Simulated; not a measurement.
**LaMg2Si2 (P4/mmm): Eu in place of Mg**

What happens around Eu in place of Mg in LaMg2Si2 (P4/mmm)? The defect sits in a supercell of 20 host atoms, whose cell is held.

Program: an electronic-structure code. Level of theory: DFT PBEsol, scalar-relativistic, plane waves, PAW. These are calculated values, not measurements.

1 further run of the same task is left out (set aside as unsound or not needed).

## (1) The system as given

The cell holds 20 atoms (EuLa4Mg7Si8): a = 8.367 Å, b = 8.367 Å, c = 8.367 Å, α = 92.41°, β = 118.62°, γ = 118.62°.

As a file:

```cif
data_structure
_symmetry_space_group_name_H-M 'P 1'
_symmetry_Int_Tables_number 1
_cell_length_a 8.3672
_cell_length_b 8.3672
_cell_length_c 8.3672
_cell_angle_alpha 92.409
_cell_angle_beta 118.619
_cell_angle_gamma 118.619
_cell_volume 422.46
loop_
_atom_site_label
_atom_site_type_symbol
_atom_site_fract_x
_atom_site_fract_y
_atom_site_fract_z
_atom_site_occupancy
La1 La 0.00000 0.50000 0.50000 1
La2 La 0.00000 0.00000 0.00000 1
La3 La 0.50000 0.50000 0.00000 1
La4 La 0.50000 0.00000 0.50000 1
Eu1 Eu 0.25000 0.25000 0.50000 1
Mg1 Mg 0.25000 0.75000 0.00000 1
Mg2 Mg 0.75000 0.25000 0.00000 1
Mg3 Mg 0.75000 0.75000 0.50000 1
Mg4 Mg 0.75000 0.00000 0.25000 1
Mg5 Mg 0.75000 0.50000 0.75000 1
Mg6 Mg 0.25000 0.00000 0.75000 1
Mg7 Mg 0.25000 0.50000 0.25000 1
Si1 Si 0.00000 0.15052 0.65052 1
Si2 Si 0.00000 0.65052 0.15052 1
Si3 Si 0.50000 0.15052 0.15052 1
Si4 Si 0.50000 0.65052 0.65052 1
Si5 Si 0.00000 0.84948 0.34948 1
Si6 Si 0.00000 0.34948 0.84948 1
Si7 Si 0.50000 0.84948 0.84948 1
Si8 Si 0.50000 0.34948 0.34948 1
```

The host was relaxed before at PBEsol: a = 4.271 Å, b = 4.271 Å, c = 5.791 Å, α = 90.00°, β = 90.00°, γ = 90.00° (conventional cell), 21.123 Å³/atom.

Places, in fractions of the supercell: Eu in place of Mg at (0.250, 0.250, 0.500). The start keeps the symmetry of the ideal site.

## (2) The perfect crystal in the supercell of 20 atoms

input.yaml

```yaml
crystal:
  lattice:
    - [-4.2706129494, -4.2706129494, 5.7908491875]
    - [-4.2706129494, 4.2706129494, -5.7908491875]
    - [4.2706129494, -4.2706129494, -5.7908491875]
  atoms:
    - { symbol: La, position: [1.0, 0.5, 0.5] }
    - { symbol: La, position: [0.0, 0.0, 0.0] }
    - { symbol: La, position: [0.5, 0.5, 1.0] }
    - { symbol: La, position: [0.5, 0.0, 0.5] }
    - { symbol: Mg, position: [0.25, 0.25, 0.5] }
    - { symbol: Mg, position: [0.25, 0.75, 0.0] }
    - { symbol: Mg, position: [0.75, 0.25, 0.0] }
    - { symbol: Mg, position: [0.75, 0.75, 0.5] }
    - { symbol: Mg, position: [0.75, 0.0, 0.25] }
    - { symbol: Mg, position: [0.75, 0.5, 0.75] }
    - { symbol: Mg, position: [0.25, 0.0, 0.75] }
    - { symbol: Mg, position: [0.25, 0.5, 0.25] }
    - { symbol: Si, position: [0.0, 0.1505217073, 0.6505217073] }
    - { symbol: Si, position: [0.0, 0.6505217073, 0.1505217073] }
    - { symbol: Si, position: [0.5, 0.1505217073, 0.1505217073] }
    - { symbol: Si, position: [0.5, 0.6505217073, 0.6505217073] }
    - { symbol: Si, position: [0.0, 0.8494782927, 0.3494782927] }
    - { symbol: Si, position: [0.0, 0.3494782927, 0.8494782927] }
    - { symbol: Si, position: [0.5, 0.8494782927, 0.8494782927] }
    - { symbol: Si, position: [0.5, 0.3494782927, 0.3494782927] }
basis:
  ecutwfc: 420
  xc_grid: 2
kpoints:
  mp_grid: { grid: [4, 4, 4], shift: [0.5, 0.5, 0.5] }
hamiltonian:
  xc: pbesol
scf:
  occupations: { method: gaussian, width: 0.05 }
output:
  forces: true
  stress: true
  eigenvalues: true
```

Run with:

```console
$ dft run input.yaml --threads 8 --pin off --max-ram 14336MiB --backend cpu --events-out ev --progress --plain --runs-dir out
```

Output, cut to the lines that bear on the results:

```text
Warning: RAYON_NUM_THREADS=8 ignored (pool sized by the plan → 8); use --threads N
[...]
Pseudopotentials: kind: paw
Pseudopotential: La, paw, valence charge 11, recommended cutoff 420 eV (normal), La.paw
Pseudopotential: Mg, paw, valence charge 10, recommended cutoff 420 eV (normal), Mg.paw
Pseudopotential: Si, paw, valence charge 4, recommended cutoff 420 eV (normal), Si.paw
Functional definition: PBEsol
[...]
Crystal: 20 atoms, lattice volume = 422.457 Å³
Basis set: ecut = 420 eV, 8247 PW (Γ), exchange–correlation on 120×120×120 points (8 copies of the dense FFT grid, shifted against one another)
Bands: 98, of which v1, the nominal top of the filled ones, is band 78 counted from 1 (77 counted from 0)
[...]
Entropy (-TS):   -0.009244 eV (-0.462 meV/atom)
Fermi energy:    8.994701 eV
[...]
--- Forces (eV/Å), atoms counted from 1 ---
  atom   1  La    -0.00000000    -0.00000000     0.00000000
  atom   2  La    -0.00000000    -0.00000000    -0.00000000
  atom   3  La    -0.00000000    -0.00000000     0.00000000
  atom   4  La    -0.00000000    -0.00000000    -0.00000000
  atom   5  Mg     0.00000000     0.00000000     0.00000000
  atom   6  Mg     0.00000000     0.00000000    -0.00000000
  atom   7  Mg    -0.00000000    -0.00000000     0.00000000
  atom   8  Mg    -0.00000000     0.00000000     0.00000000
[...]
--- Stress (GPa, compression-positive) ---
       -0.050592      -0.000000       0.000000
       -0.000000      -0.050592       0.000000
        0.000000      -0.000000       0.118320
  P = ⅓ Tr σ = 0.0057 GPa (0.057 kbar)
--- Band table (eV; the first three rows and the last of 11) ---
[...]
```

It took 3.4 s on 8 threads of Intel Xeon 6975P-C (Granite Rapids), shared host; peak memory 2.3 GiB.

In short: volume 21.123 Å³/atom, pressure 0.01 GPa, a metal on this mesh.

## (3) Charge 0: seeking the state of the open shells on a coarse mesh

Changes to input.yaml since step 2:

```diff
@@ -10,3 +10,3 @@
     - { symbol: La, position: [0.5, 0.0, 0.5] }
-    - { symbol: Mg, position: [0.25, 0.25, 0.5] }
+    - { symbol: Eu, position: [0.25, 0.25, 0.5], spin: 6.0 }
     - { symbol: Mg, position: [0.25, 0.75, 0.0] }
@@ -30,3 +30,3 @@
 kpoints:
-  mp_grid: { grid: [4, 4, 4], shift: [0.5, 0.5, 0.5] }
+  mp_grid: { grid: [1, 1, 1], shift: [0.0, 0.0, 0.0] }
 hamiltonian:
@@ -37,3 +37,7 @@
   forces: true
-  stress: true
+  stress: false
   eigenvalues: true
+  populations: true
+  hubbard: { sites: [{ species: Eu, l: f }] }
+magnetization:
+  spin_polarized: true
```

Run with:

```console
$ dft run input.yaml --threads 8 --pin off --max-ram 14336MiB --backend cpu --events-out ev --progress --plain --runs-dir out
```

Output:

```text
Warning: where an SCF of this run starts from atoms to list the orders of its open shells, Eu (site 4, from 0) starts with 6.32 μB on its 4f shell, in the place of the 6.00 μB that the deck gives it: an open f shell starts with all that it can hold by Hund's first rule. To start from spheres of the given moment, type scf.initial_density.shell_occupations: []
Warning: RAYON_NUM_THREADS=8 ignored (pool sized by the plan → 8); use --threads N
La: projections on atomic orbitals take those of the free atom [Kr 4d10] 4f0 5s2 5p6 5d1 6s2, of charge +0.00 (hamiltonian.pseudopotentials.projection_atoms); the dataset's partial waves leave at most 1.9e-5 of an orbital's norm unspanned inside its sphere
Eu: projections on atomic orbitals take those of the free atom [Kr 4d10] 4f7 5s2 5p6 5d0 6s2, of charge +0.00 (hamiltonian.pseudopotentials.projection_atoms); the dataset's partial waves leave at most 1.0e-3 of an orbital's norm unspanned inside its sphere
Engine: dft, x86_64-unknown-linux-gnu
[... 2 set-up lines as earlier in the session ...]
Pseudopotential: Eu, paw, valence charge 17, recommended cutoff 420 eV (normal), Eu.paw
[... 3 set-up lines as earlier in the session ...]
  exchange = pbesol_x
  correlation = pbesol_c
Crystal: 20 atoms, lattice volume = 422.457 Å³
Basis set: ecut = 420 eV, 8247 PW (Γ), exchange–correlation on 120×120×120 points (8 copies of the dense FFT grid, shifted against one another)
Bands: 105, of which v1, the nominal top of the filled ones, is band 82 counted from 1 (81 counted from 0)
Symmetry: 8 space group operations
Space group: Immm (ITA 71), of the structure as read, at distance tolerance 7.5e-5 Å
Magnetic group: BNS 71.533 (UNI 631), of the structure as read, at distance tolerance 7.5e-5 Å
k-points: 1
Non-local potential: La, projectors of the file, l = 0: 3, l = 1: 2, l = 2: 2, l = 3: 3
Non-local potential: Eu, projectors of the file, l = 0: 3, l = 1: 2, l = 2: 2, l = 3: 3
Non-local potential: Mg, projectors of the file, l = 0: 3, l = 1: 2, l = 2: 1
Non-local potential: Si, projectors of the file, l = 0: 2, l = 1: 2, l = 2: 2
PAW form: soft (Blöchl's): semilocal exchange-correlation on the pseudo side does not see the compensation charge
PAW frozen core: La, regenerated for the run's functional, and the local potential with it (the file was generated under x = pbe(κ = 0.804, μ = 0.2195149727645171), c = pbe(β = 0.06672455060314922))
PAW frozen core: Eu, regenerated for the run's functional, and the local potential with it (the file was generated under x = pbe(κ = 0.804, μ = 0.2195149727645171), c = pbe(β = 0.06672455060314922))
PAW frozen core: Mg, regenerated for the run's functional, and the local potential with it (the file was generated under x = pbe(κ = 0.804, μ = 0.2195149727645171), c = pbe(β = 0.06672455060314922))
PAW frozen core: Si, regenerated for the run's functional, and the local potential with it (the file was generated under x = pbe(κ = 0.804, μ = 0.2195149727645171), c = pbe(β = 0.06672455060314922))
PAW one-centre angular grid: La, 590 points (default); XC on 64 Gauss nodes
PAW one-centre angular grid: Eu, 590 points (default); XC on 64 Gauss nodes
PAW one-centre angular grid: Mg, 110 points (default); XC on 64 Gauss nodes
PAW one-centre angular grid: Si, 110 points (default); XC on 64 Gauss nodes
Initial density: superposition of atomic densities (chi_scale 0.1, normalization cell, long waves kept (reshape's long-wave potential 0.00 eV rms))
Starting moments: Σ|m| = 6 μB on 1 of 20 sites
Initial wavefunctions: pseudopotential atomic-orbital guess
Functional: x = pbesol(κ = 0.804, μ = 0.12345679012345678), c = pbesol(β = 0.046)
SCF iter   1: F=—  HF=-51677.541235 eV  |F-HF|=—  |Δ(HF+E_count)|=         —  Δρ=1.81e-2 (↑1.81e-2 ↓1.59e-2)  dr2=2.04e1  dr2_m=1.89e-1  M=7.000 μB ∫|m|=7.118 μB  β_m=0.30  ethr=3.10e-3  ⟨swp⟩=8.5  Hψ=982  notcnv=0
Mixer restart at iter 1: flushing history
preconditioner: auto → Resta (q_TF=auto, 2.328 Å⁻¹)  ε∞=5.4  [insulator: Δε(μ)=0.101 eV  Ē_g=8.189 eV  σ=0.050 eV  W_gap=0.85  n_scr=96 (ndim 8)  ℏωp=17.2 eV  f_vac=0.000  D(μ)=8.98/eV (n_scr^D=58)  ε∞_Penn≈5.4]
spin=Collinear: Resta preconditioning applied to the charge; magnetization (m = ρ↑ − ρ↓) channel mixes plain (no charge-response kernel on spin).
SCF iter   2: F=—  HF=-51675.110173 eV  |F-HF|=—  |Δ(HF+E_count)|=    2.43e0  Δρ=1.17e-2 (↑1.17e-2 ↓1.12e-2)  dr2=6.88e0  dr2_m=6.11e-2  M=6.999 μB ∫|m|=7.135 μB  β_m=0.50  ethr=3.10e-3  ⟨swp⟩=4.0  Hψ=328  notcnv=0  defer=32
SCF iter   3: F=—  HF=-51673.614388 eV  |F-HF|=—  |Δ(HF+E_count)|=    1.50e0  Δρ=6.98e-3 (↑6.98e-3 ↓4.22e-3)  dr2=5.77e-1  dr2_m=3.96e-2  M=7.000 μB ∫|m|=7.260 μB  β_m=0.51  ethr=3.10e-3  ⟨swp⟩=5.0  Hψ=322  notcnv=0  defer=28
SCF iter   4: F=—  HF=-51673.551150 eV  |F-HF|=—  |Δ(HF+E_count)|=   6.32e-2  Δρ=2.15e-3 (↑2.05e-3 ↓2.15e-3)  dr2=9.74e-2  dr2_m=7.99e-4  M=7.000 μB ∫|m|=7.305 μB  β_m=0.57  ethr=3.54e-4  ⟨swp⟩=5.0  Hψ=392  notcnv=0  defer=29
SCF iter   5: F=—  HF=-51673.526210 eV  |F-HF|=—  |Δ(HF+E_count)|=   2.49e-2  Δρ=1.26e-3 (↑1.26e-3 ↓6.59e-4)  dr2=1.36e-2  dr2_m=1.29e-3  M=7.000 μB ∫|m|=7.379 μB  β_m=0.69  ethr=5.98e-5  ⟨swp⟩=2.5  Hψ=306  notcnv=0  defer=29
SCF iter   6: F=—  HF=-51673.534756 eV  |F-HF|=—  |Δ(HF+E_count)|=   8.55e-3  Δρ=7.23e-4 (↑7.23e-4 ↓2.01e-4)  dr2=3.17e-3  dr2_m=4.73e-4  M=7.000 μB ∫|m|=7.431 μB  β_m=0.83  ethr=8.32e-6  ⟨swp⟩=3.0  Hψ=358  notcnv=0  defer=29
SCF iter   7: F=—  HF=-51673.538431 eV  |F-HF|=—  |Δ(HF+E_count)|=   3.67e-3  Δρ=4.40e-4 (↑4.40e-4 ↓6.25e-5)  dr2=1.23e-3  dr2_m=1.79e-4  M=7.000 μB ∫|m|=7.455 μB  β_m=0.91  ethr=1.95e-6  ⟨swp⟩=3.0  Hψ=340  notcnv=0  defer=29
SCF iter   8: F=—  HF=-51673.539836 eV  |F-HF|=—  |Δ(HF+E_count)|=   1.41e-3  Δρ=1.31e-4 (↑1.31e-4 ↓2.75e-5)  dr2=8.10e-5  dr2_m=1.82e-5  M=7.000 μB ∫|m|=7.470 μB  β_m=0.96  ethr=7.55e-7  ⟨swp⟩=3.0  Hψ=359  notcnv=0  defer=29
SCF iter   9: F=—  HF=-51673.541008 eV  |F-HF|=—  |Δ(HF+E_count)|=   1.17e-3  Δρ=2.05e-5 (↑2.05e-5 ↓7.34e-6)  dr2=4.93e-6  dr2_m=4.15e-7  M=7.000 μB ∫|m|=7.475 μB  β_m=0.98  ethr=4.97e-8  ⟨swp⟩=3.0  Hψ=338  notcnv=0  defer=29
SCF iter  10: F=—  HF=-51673.541011 eV  |F-HF|=—  |Δ(HF+E_count)|=   2.78e-6  Δρ=2.79e-6 (↑2.79e-6 ↓2.51e-6)  dr2=1.70e-7  dr2_m=5.79e-9  M=7.000 μB ∫|m|=7.476 μB  β_m=0.96  ethr=3.03e-9  ⟨swp⟩=3.0  Hψ=394  notcnv=0  defer=29
SCF iter  11: F=—  HF=-51673.541011 eV  |F-HF|=—  |Δ(HF+E_count)|=   1.76e-8  Δρ=8.09e-7 (↑8.09e-7 ↓6.96e-7)  dr2=1.52e-8  dr2_m=5.97e-10  M=7.000 μB ∫|m|=7.476 μB  β_m=0.92  ethr=1.04e-10  ⟨swp⟩=2.0  Hψ=374  notcnv=0  defer=29
SCF iter  12: F=-51673.541011 eV  HF=-51673.541011 eV  |F-HF|=1.00e-8  |Δ(HF+E_count)|=  8.66e-10  Δρ=1.46e-6 (↑1.46e-6 ↓1.95e-7)  dr2=9.96e-9  dr2_m=2.06e-9  M=7.000 μB ∫|m|=7.476 μB  ethr=9.31e-12  ⟨swp⟩=17.5  Hψ=1536  notcnv=0
SCF 1 converged in 12 iterations: F = -51673.541011 eV  dr2 = 9.96e-9
SCF converged after 12 iterations
Magnetization: 7.0000 μB (85.0000 up, 78.0000 down)
Absolute magnetization: 7.4813 μB (∫|ρ↑−ρ↓|, with the PAW one-centre terms)
Spin contamination: 0.0606 ħ² per cell (⟨S²⟩ above its minimum at these occupations)
Per-site moments (μB) at R_I (Å): [(0.010604771339100675, 1.3332409331357506), (0.010604771339100547, 1.3332409331357506), (0.01060477133910028, 1.3332409331357509), (0.010604771339102136, 1.3332409331357509), (6.491794156705586, 1.1370806395299164), (-0.003714764322921949, 1.1370806395299164), (0.008711377764006184, 1.1370806395299167), (0.0067781471412178195, 1.1370806395299164), (0.004792078264986609, 1.1370806395299167), (0.004792078264986415, 1.1370806395299164), (0.004792078264986596, 1.1370806395299164), (0.004792078264986539, 1.1370806395299164), (-0.0029262162050175114, 0.9505052542518757), (0.004423525756294062, 0.9505052542518757), (0.004423525756294169, 0.9505052542518757), (-0.0029262162050171206, 0.9505052542518757), (-0.0029262162050171553, 0.9505052542518757), (0.004423525756294175, 0.9505052542518757), (0.004423525756294118, 0.9505052542518757), (-0.0029262162050171397, 0.9505052542518757)]
Free energy (F): -51673.541011 eV
Harris-Foulkes:  -51673.541011 eV  (|F-HF|=1.00e-8)
Internal energy: -51673.540449 eV  (E = F + TS)
E sigma→0 (E₀):  -51673.540730 eV
Entropy (-TS):   -0.000562 eV (-0.028 meV/atom)
Fermi energy:    9.526159 eV
--- Per-component energies (eV) ---
  E_band       = -2322.064392
  E_kinetic    = 2000.159172
  E_local      = -15237.014440  (includes V_loc(G=0)·N_el)
  E_nonlocal   = 1721.887827
  E_hartree    = 5654.138251
  E_xc         = -1382.631230
  E_vxc        = -1446.189764  (∫ρ·V_xc dr)
  E_paw        = -33547.901646  (= ΣΔE_a)
  E_vpaw       = -669.189288  (= ΣTr[D̂ρ^β])
  E_aug_tail   = 0.000061  (compensation charges beyond the density's cutoff)
  E_ewald      = -10884.107834
  E_core_change = 1.929390  (= ΣΔE_core)
  E_smearing   = -0.000562  (= −TS)
  E_closure    = 0.000000  (closes the sum)
  Σ components = -51673.541011   (vs F -51673.541011, Δ=0.00e0)
--- Forces (eV/Å), atoms counted from 1 ---
  atom   1  La     0.00000000     0.14668325     0.14239350
  atom   2  La     0.00000000     0.14668325    -0.14239350
  atom   3  La    -0.00000000    -0.14668325     0.14239350
  atom   4  La     0.00000000    -0.14668325    -0.14239350
  atom   5  Eu     0.00000000     0.00000000     0.00000000
  atom   6  Mg     0.00000000     0.00000000     0.00000000
  atom   7  Mg     0.00000000     0.00000000     0.00000000
  atom   8  Mg     0.00000000     0.00000000     0.00000000
  atom   9  Mg     0.08533347     0.08421442     0.00000000
  atom  10  Mg    -0.08533347    -0.08421442     0.00000000
  atom  11  Mg     0.08533347    -0.08421442     0.00000000
  atom  12  Mg    -0.08533347     0.08421442     0.00000000
  atom  13  Si    -0.05514672     0.00000000     0.60365062
  atom  14  Si     0.10582046     0.00000000     0.29633947
  atom  15  Si    -0.10582046     0.00000000     0.29633947
  atom  16  Si     0.05514672     0.00000000     0.60365062
  atom  17  Si    -0.05514672    -0.00000000    -0.60365062
  atom  18  Si     0.10582046     0.00000000    -0.29633947
  atom  19  Si    -0.10582046     0.00000000    -0.29633947
  atom  20  Si     0.05514672     0.00000000    -0.60365062
  max |Σ_I F_I| component: 4.16e-17 eV/Å
--- Band table (eV) ---
  k-point 0 ↑: bands = ["-65.9590", "-65.8756", "-65.6919", "-65.6719", "-65.6719", "-65.6719", "-65.6719", "-32.9362", "-32.9120", "-32.8673", "-32.8473", "-32.8095", "-32.8018", "-32.6655", "-32.6621", "-32.6600", "-32.6590", "-32.6475", "-32.6434", "-32.6104", "-32.6005", "-32.5993", "-32.5980", "-32.5975", "-32.5904", "-32.5904", "-32.5903", "-32.5903", "-31.0467", "-22.7974", "-22.7812", "-22.7810", "-22.7659", "-10.0515", "-9.9800", "-9.8445", "-6.8267", "-6.8027", "-6.7114", "-6.7061", "-6.6216", "-6.6200", "-6.6115", "-6.5741", "-6.4463", "-6.4259", "-6.4030", "-6.3898", "-0.2018", "0.5935", "1.4028", "1.4968", "2.1127", "2.2921", "4.0928", "4.2239", "4.5432", "5.7012", "5.8853", "5.8921", "5.9066", "5.9688", "6.0225", "6.7373", "7.3227", "7.3495", "7.5580", "7.6504", "7.7952", "8.2674", "8.2981", "8.3046", "8.5029", "8.5828", "8.7725", "9.0480", "9.0796", "9.2035", "9.2135", "9.2931", "9.2950", "9.3174", "9.3779", "9.4038", "9.4256", "9.6253", "9.9225", "10.1804", "10.3542", "10.4200", "10.5242", "10.6226", "10.8110", "10.8863", "10.9455", "11.1203", "11.4190", "11.4747", "11.4929", "11.5525", "11.6063", "11.7436", "11.7667", "11.7736", "11.8060"]
  k-point 0 ↓: bands = ["-65.9566", "-65.8764", "-65.6890", "-65.6708", "-65.6708", "-65.6708", "-65.6707", "-32.9336", "-32.9085", "-32.8642", "-32.8491", "-32.8094", "-32.8027", "-32.6642", "-32.6587", "-32.6572", "-32.6565", "-32.6462", "-32.6346", "-32.6090", "-32.5994", "-32.5986", "-32.5974", "-32.5965", "-32.5896", "-32.5895", "-32.5895", "-32.5894", "-28.1227", "-22.7922", "-22.7761", "-22.7759", "-22.7609", "-7.9599", "-7.9579", "-7.6842", "-6.8208", "-6.7901", "-6.7087", "-6.7055", "-6.6031", "-6.5772", "-6.5649", "-6.5442", "-6.4386", "-6.4022", "-6.3970", "-6.3855", "-0.1830", "0.6162", "1.4127", "1.5104", "2.1537", "2.3525", "4.1174", "4.2570", "4.5883", "5.7086", "5.9046", "5.9224", "5.9280", "6.0267", "6.0606", "6.9016", "7.3781", "7.3852", "7.5635", "7.7000", "7.8339", "8.3148", "8.3750", "8.3771", "8.5720", "8.8493", "8.9841", "9.1910", "9.3474", "9.3513", "9.7195", "9.7221", "10.2373", "10.4213", "10.4527", "10.5691", "10.6335", "10.8134", "10.8146", "10.9552", "11.1220", "11.4271", "11.5026", "11.5026", "11.5452", "11.6502", "11.6763", "11.7594", "11.7788", "11.8007", "11.8041", "11.8196", "11.8562", "11.8602", "11.8638", "11.9100", "11.9251"]
--- Löwdin populations: 20 sites ---
  site symbol       q [e]    m [muB]
     0     La     11.2292     0.0158
     1     La     11.2292     0.0158
     2     La     11.2292     0.0158
     3     La     11.2292     0.0158
     4     Eu     18.1444     6.9151
     5     Mg      8.6908    -0.0037
     6     Mg      8.6840    -0.0057
     7     Mg      8.7187     0.0022
     8     Mg      8.6567     0.0024
     9     Mg      8.6567     0.0024
    10     Mg      8.6567     0.0024
    11     Mg      8.6567     0.0024
    12     Si      4.4679    -0.0198
    13     Si      4.9075     0.0190
    14     Si      4.9075     0.0190
    15     Si      4.4679    -0.0198
    16     Si      4.4679    -0.0198
    17     Si      4.9075     0.0190
    18     Si      4.9075     0.0190
    19     Si      4.4679    -0.0198
  spilling = 0.010535 (of n_electrons = 163.000000)
--- Occupation matrices: 1 shell (Löwdin-built; ε = 2.00e-2, provisional) ---
  Eu4 f_4F: site group D2h (mmm)
  Eu4 f_4F up     Tr n = 6.6308  λ = 0.776 0.948 0.959 0.969 0.989 0.994 0.996  [xz2 0.92 B3u(1.00) | 3× x(x2-3y2) 0.31 B2u(0.33) | 3× xyz 0.33 Au(0.33)]
  Eu4 f_4F dn     Tr n = 0.0420  λ = 0.001 0.001 0.001 0.006 0.007 0.009 0.016  [7× z3 0.14 B2u(0.29)]
  Tr n, λ and their labels are of the run-group-symmetrised matrices; stabiliser: 8 of 16 elements of G0×{1,Θ} (closed), max defect 8.3e-16 at τ = 4.2e-3
```

Run time: 2.3 s. Hardware: 8 threads of Intel Xeon 6975P-C (Granite Rapids), shared host; peak memory 0.82 GiB.

Result: free energy -51673.541 eV, gap on the mesh 0.20 eV, cell moment 7.00 μB.

## (4) Charge 0, atoms relaxed

start.run holds the state that an earlier run reached from these same starting moments.

Changes to input.yaml since step 3:

```diff
@@ -30,3 +30,3 @@
 kpoints:
-  mp_grid: { grid: [1, 1, 1], shift: [0.0, 0.0, 0.0] }
+  mp_grid: { grid: [4, 4, 4], shift: [0.5, 0.5, 0.5] }
 hamiltonian:
@@ -35,2 +35,3 @@
   occupations: { method: gaussian, width: 0.05 }
+  lower_state_search: "off"
 output:
@@ -41,3 +42,17 @@
   hubbard: { sites: [{ species: Eu, l: f }] }
+  write_density: true
+  write_potential: true
+  elf: true
+  volumetric_format: npy
 magnetization:
   spin_polarized: true
+relax:
+  adjacent_minimum: "off"
+  f_tol: 0.03
+  max_steps: 40
+checkpoint:
+  read: start.run
+  write: ck
+  compress: false
+  write_wavefunctions: false
+  write_every: 100000
```

Run with:

```console
$ dft run input.yaml --threads 8 --pin off --max-ram 14336MiB --backend cpu --events-out ev --progress --plain --runs-dir out
```

Output, cut to the lines that bear on the results:

```text
Warning: RAYON_NUM_THREADS=8 ignored (pool sized by the plan → 8); use --threads N
La: projections on atomic orbitals take those of the free atom [Kr 4d10] 4f0 5s2 5p6 5d1 6s2, of charge +0.00 (hamiltonian.pseudopotentials.projection_atoms); the dataset's partial waves leave at most 1.9e-5 of an orbital's norm unspanned inside its sphere
[...]
relax step   2: F+E_penalty+E_count = -51675.13404985 eV  Δ(F+E_penalty+E_count) = -8.015e-2 eV  max|allowed force component| = 1.733e-1 eV/Å  Δτ_max = 0.1417 Å  (8 SCF iters, dr2 threshold 1.33e-5 eV, accepted)
[...]
relax step   3: F+E_penalty+E_count = -51675.17917347 eV  Δ(F+E_penalty+E_count) = -4.512e-2 eV  max|allowed force component| = 4.971e-2 eV/Å  Δτ_max = 0.0522 Å  (10 SCF iters, dr2 threshold 1.88e-6 eV, accepted)
```

(Continued in part 2 of 2.)
